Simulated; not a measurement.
# Hf3Br: a closer look at a trial structure, part 2 of 2

The task, for Hf3Br: see whether it has a gap, which orbitals make up the states near it and how charge is shared.

DFT PBE, scalar-relativistic, plane waves, PAW. Earlier steps stand in the parts before.

### 3 Changed: mp_grid.grid [27, 27, 9], eigensolver.kind davidson

input.yaml reads:

```yaml
crystal:
  lattice:
    - [3.2865602417, 0.0, 0.0]
    - [-1.6432801208, 2.8462446603, 0.0]
    - [0.0, 0.0, 9.3676334782]
  atoms:
    - { symbol: Hf, position: [0.0, 0.0, 0.0] }
    - { symbol: Hf, position: [0.6666666667, 0.3333333333, 0.7388081725] }
    - { symbol: Hf, position: [0.6666666667, 0.3333333333, 0.2611918275] }
    - { symbol: Br, position: [0.0, 0.0, 0.5] }
basis:
  ecutwfc: 420
kpoints:
  mp_grid: { grid: [27, 27, 9] }
hamiltonian:
  xc: pbe
scf:
  occupations: { method: gaussian, width: 0.1 }
  eigensolver: { kind: davidson }
output:
  forces: true
  eigenvalues: true
  stress: true
```

The run is started by

```bash
$ dft run input.yaml --threads 1 --pin off --max-ram 2560MiB --backend cpu --events-out ev --progress --plain --runs-dir out
```

Log:

```text
Warning: RAYON_NUM_THREADS=1 ignored (pool sized by the plan → 1); use --threads N
Engine: dft, x86_64-unknown-linux-gnu
Pseudopotentials: kind: paw
Pseudopotential: Hf, paw, valence charge 26, recommended cutoff 420 eV (normal), Hf.paw
Pseudopotential: Br, paw, valence charge 7, recommended cutoff 420 eV (normal), Br.paw
Functional definition: PBE
  parameter kappa = 0.804
  parameter beta = 0.06672455060314922
  exchange = pbe_x(kappa = kappa, mu = beta*pi^2/3)
  correlation = pbe_c(beta = beta)
Crystal: 4 atoms, lattice volume = 87.628 Å³
Basis set: ecut = 420 eV, 1783 PW (Γ), exchange–correlation on 48×48×128 points (8 copies of the dense FFT grid, shifted against one another)
Bands: 51, of which v1, the nominal top of the filled ones, is band 43 counted from 1 (42 counted from 0)
Symmetry: 12 space group operations
Space group: P-6m2 (ITA 187), of the structure as read, at distance tolerance 4.4e-5 Å
k-points: 375 of 6561 (time reversal used)
Non-local potential: Hf, projectors of the file, l = 0: 3, l = 1: 2, l = 2: 2, l = 3: 3
Non-local potential: Br, projectors of the file, l = 0: 2, l = 1: 2, l = 2: 2
PAW form: soft (Blöchl's): semilocal exchange-correlation on the pseudo side does not see the compensation charge
PAW one-centre angular grid: Hf, 590 points (default); XC on 64 Gauss nodes
PAW one-centre angular grid: Br, 110 points (default); XC on 64 Gauss nodes
Initial density: superposition of atomic densities (neutral atoms: chi_scale 0, normalization atom), corrected by the library's trained network
Initial wavefunctions: pseudopotential atomic-orbital guess
Functional: x = pbe(κ = 0.804, μ = 0.2195149727645171), c = pbe(β = 0.06672455060314922)
SCF iter   1: F=—  HF=-49947.915472 eV  |F-HF|=—  |Δ(HF+E_count)|=         —  Δρ=6.50e-3  dr2=2.49e-1  ethr=1.77e-3  ⟨swp⟩=5.8  Hψ=71500  notcnv=0
preconditioner: auto → Kerker (q_TF=auto, 2.714 Å⁻¹)  [metal: Δε(μ)=0.001 eV  Ē_g=16.802 eV  σ=0.100 eV  W_gap=0.01  n_scr=38 (ndim 8)  ℏωp=35.3 eV  f_vac=0.000  D(μ)=4.38/eV (n_scr^D=50)]
SCF iter   2: F=—  HF=-49947.903531 eV  |F-HF|=—  |Δ(HF+E_count)|=   1.19e-2  Δρ=3.73e-3  dr2=7.78e-2  ethr=2.94e-4  ⟨swp⟩=2.0  Hψ=35510  notcnv=0  defer=3
SCF iter   3: F=—  HF=-49947.899225 eV  |F-HF|=—  |Δ(HF+E_count)|=   4.31e-3  Δρ=1.29e-3  dr2=1.24e-2  ethr=9.15e-5  ⟨swp⟩=4.0  Hψ=39083  notcnv=0  defer=86
SCF iter   4: F=—  HF=-49947.897083 eV  |F-HF|=—  |Δ(HF+E_count)|=   2.14e-3  Δρ=1.05e-3  dr2=3.95e-3  ethr=1.46e-5  ⟨swp⟩=3.7  Hψ=45120  notcnv=0  defer=4
SCF iter   5: F=—  HF=-49947.896067 eV  |F-HF|=—  |Δ(HF+E_count)|=   1.02e-3  Δρ=3.95e-4  dr2=8.65e-4  ethr=4.65e-6  ⟨swp⟩=3.6  Hψ=38730  notcnv=0  defer=7
SCF iter   6: F=—  HF=-49947.896052 eV  |F-HF|=—  |Δ(HF+E_count)|=   1.51e-5  Δρ=2.23e-4  dr2=1.10e-4  ethr=1.02e-6  ⟨swp⟩=3.1  Hψ=37390  notcnv=0  defer=4
iter 7 solved again at ethr=4.18e-9 eV; its pass at ethr=1.30e-7 eV (dr2=3.55e-6 eV) is discarded
SCF iter   7: F=—  HF=-49947.896043 eV  |F-HF|=—  |Δ(HF+E_count)|=   8.76e-6  Δρ=5.94e-5  dr2=3.61e-6  ethr=4.18e-9  ⟨swp⟩=4.0  Hψ=95465  notcnv=0  defer=2
SCF iter   8: F=—  HF=-49947.896053 eV  |F-HF|=—  |Δ(HF+E_count)|=   1.01e-5  Δρ=2.99e-5  dr2=8.17e-7  ethr=4.18e-9  ⟨swp⟩=4.0  Hψ=46958  notcnv=0  defer=1
SCF iter   9: F=—  HF=-49947.896053 eV  |F-HF|=—  |Δ(HF+E_count)|=   3.96e-7  Δρ=1.99e-5  dr2=3.60e-7  ethr=9.62e-10  ⟨swp⟩=4.0  Hψ=57790  notcnv=0  defer=1
SCF iter  10: F=-49947.896052 eV  HF=-49947.896052 eV  |F-HF|=8.51e-8  |Δ(HF+E_count)|=   3.78e-7  Δρ=6.25e-6  dr2=5.07e-8  ethr=4.23e-10  ⟨swp⟩=3.4  Hψ=49635  notcnv=0
SCF 1 converged in 10 iterations: F = -49947.896052 eV  dr2 = 5.07e-8
  Residual-converged pass: ⟨swp⟩=3.0  Hψ=41314  notcnv=0  max |occ|·‖R‖ = 6.6e-6 eV (tolerance 6.7e-6 eV)  dr2=4.99e-8  dr2_onsite=6.93e-8  max |Δocc| = 3.3e-8
SCF converged after 10 iterations
Free energy (F): -49947.896052 eV
Harris-Foulkes:  -49947.896052 eV  (|F-HF|=8.51e-8)
Internal energy: -49947.873572 eV  (E = F + TS)
E sigma→0 (E₀):  -49947.884812 eV
Entropy (-TS):   -0.022481 eV (-5.620 meV/atom)
Fermi energy:    17.931552 eV
--- Per-component energies (eV) ---
  E_band       = -11.045580
  E_kinetic    = 1405.469493
  E_local      = -18349.520657  (includes V_loc(G=0)·N_el)
  E_nonlocal   = -3663.246476
  E_hartree    = 8620.133566
  E_xc         = -1164.546259
  E_vxc        = -902.135125  (∫ρ·V_xc dr)
  E_paw        = -23028.514140  (= ΣΔE_a)
  E_vpaw       = 4258.146261  (= ΣTr[D̂ρ^β])
  E_aug_tail   = -0.000004  (compensation charges beyond the density's cutoff)
  E_ewald      = -13767.649095
  E_smearing   = -0.022481  (= −TS)
  E_closure    = -0.000000  (closes the sum)
  Σ components = -49947.896052   (vs F -49947.896052, Δ=0.00e0)
--- Forces (eV/Å), atoms counted from 1 ---
  atom   1  Hf    -0.00000000     0.00000000     0.00000000
  atom   2  Hf     0.00000000    -0.00000000     0.00359805
  atom   3  Hf     0.00000000    -0.00000000    -0.00359805
  atom   4  Br     0.00000000    -0.00000000     0.00000000
  max |Σ_I F_I| component: 1.48e-16 eV/Å
--- Stress (GPa, compression-positive) ---
       -0.026234       0.000000       0.000000
        0.000000      -0.026234       0.000000
        0.000000       0.000000      -0.049637
  P = ⅓ Tr σ = -0.0340 GPa (-0.340 kbar)
--- Band table (eV; the first three rows and the last of 375) ---
  k-point 0: bands = ["-44.4875", "-44.4862", "-43.8770", "-13.4116", "-13.3186", "-12.8854", "-12.8854", "-12.8795", "-12.8795", "-12.4616", "-12.3193", "-12.3193", "-0.6796", "5.5117", "5.5120", "5.5321", "5.5321", "5.5341", "5.5341", "5.5411", "5.5411", "5.5413", "5.5413", "5.5663", "5.5673", "5.6272", "5.6272", "6.1384", "6.1501", "6.1590", "6.1590", "6.1723", "6.1723", "6.2003", "9.5534", "11.4741", "14.1952", "14.5314", "14.5314", "14.8668", "18.3527", "18.6096", "18.6096", "18.9991", "18.9991", "19.0828", "19.2842", "19.2842", "20.3788", "20.3845", "20.3845"]
  k-point 1: bands = ["-44.4875", "-44.4862", "-43.8770", "-13.4135", "-13.3164", "-12.8853", "-12.8853", "-12.8795", "-12.8795", "-12.4619", "-12.3193", "-12.3193", "-0.6794", "5.5115", "5.5122", "5.5321", "5.5321", "5.5341", "5.5341", "5.5410", "5.5410", "5.5414", "5.5414", "5.5663", "5.5673", "5.6272", "5.6272", "6.1384", "6.1501", "6.1590", "6.1590", "6.1723", "6.1723", "6.2003", "9.5283", "11.5494", "14.0716", "14.5317", "14.5317", "14.9247", "18.3100", "18.6116", "18.6116", "18.9873", "18.9873", "19.1192", "19.2725", "19.2725", "20.4342", "20.4342", "20.4536"]
  k-point 2: bands = ["-44.4875", "-44.4862", "-43.8770", "-13.4180", "-13.3111", "-12.8852", "-12.8852", "-12.8797", "-12.8797", "-12.4626", "-12.3193", "-12.3193", "-0.6789", "5.5113", "5.5124", "5.5321", "5.5321", "5.5341", "5.5341", "5.5409", "5.5409", "5.5415", "5.5415", "5.5662", "5.5674", "5.6272", "5.6272", "6.1384", "6.1501", "6.1590", "6.1590", "6.1723", "6.1723", "6.2004", "9.4695", "11.7543", "13.7870", "14.5324", "14.5324", "15.0251", "18.2169", "18.6208", "18.6208", "18.9425", "18.9425", "19.1987", "19.2618", "19.2618", "20.5550", "20.5550", "20.6494"]
  k-point 374: bands = ["-44.4587", "-44.4586", "-43.8507", "-13.2848", "-13.2407", "-13.2329", "-13.1974", "-13.1847", "-13.1775", "-12.6000", "-12.5632", "-12.4552", "0.6235", "5.5176", "5.5190", "5.5225", "5.5292", "5.5329", "5.5348", "5.5414", "5.5452", "5.5462", "5.5501", "5.5758", "5.5762", "5.6125", "5.6126", "6.1493", "6.1556", "6.1566", "6.1658", "6.1673", "6.1696", "6.1844", "10.5637", "10.6740", "11.3911", "15.9942", "16.1593", "16.4131", "16.4830", "17.0858", "17.2735", "17.5638", "18.8495", "18.9302", "20.2546", "20.5351", "21.1663", "21.8145", "22.5283"]
```

Wall time 4.4 min (1 thread of Intel Xeon Platinum 8488C (Sapphire Rapids), shared host); peak memory 0.98 GiB.

| run | ending | energy change | pressure (GPa) | gap (eV) | force (eV/Å) | cycles | time |
| --- | --- | --- | --- | --- | --- | --- | --- |
| step 2 | converged | 0 | 0.0 | 0.00 | 0.00 | 10 | 2.8 min |
| variant | converged | -0.2 meV/atom | 0.0 | 0.00 | 0.00 | 10 | 4.4 min |

Changing the k-point mesh and solver leaves the energy as it was (-0.2 meV/atom).

### 4 Results

This closing draws on all 2 parts.

| quantity | value |
| --- | --- |
| gap | none (metal) |
| states at the Fermi level | 4.90 per eV per cell |
| Bader charges | Hf +0.25 to +0.34, Br -0.84 e |

In words: It comes out metallic. Of the projected weight within 0.25 eV of the Fermi level, the largest part is Hf 5d (90 %). Charge transfer between the atoms is moderate (Bader charges up to 0.8 e). Spin-orbit coupling is left out, which matters for the bands of Hf. The final runs have no spin polarisation, so no magnetic state was tried and one may lie lower.
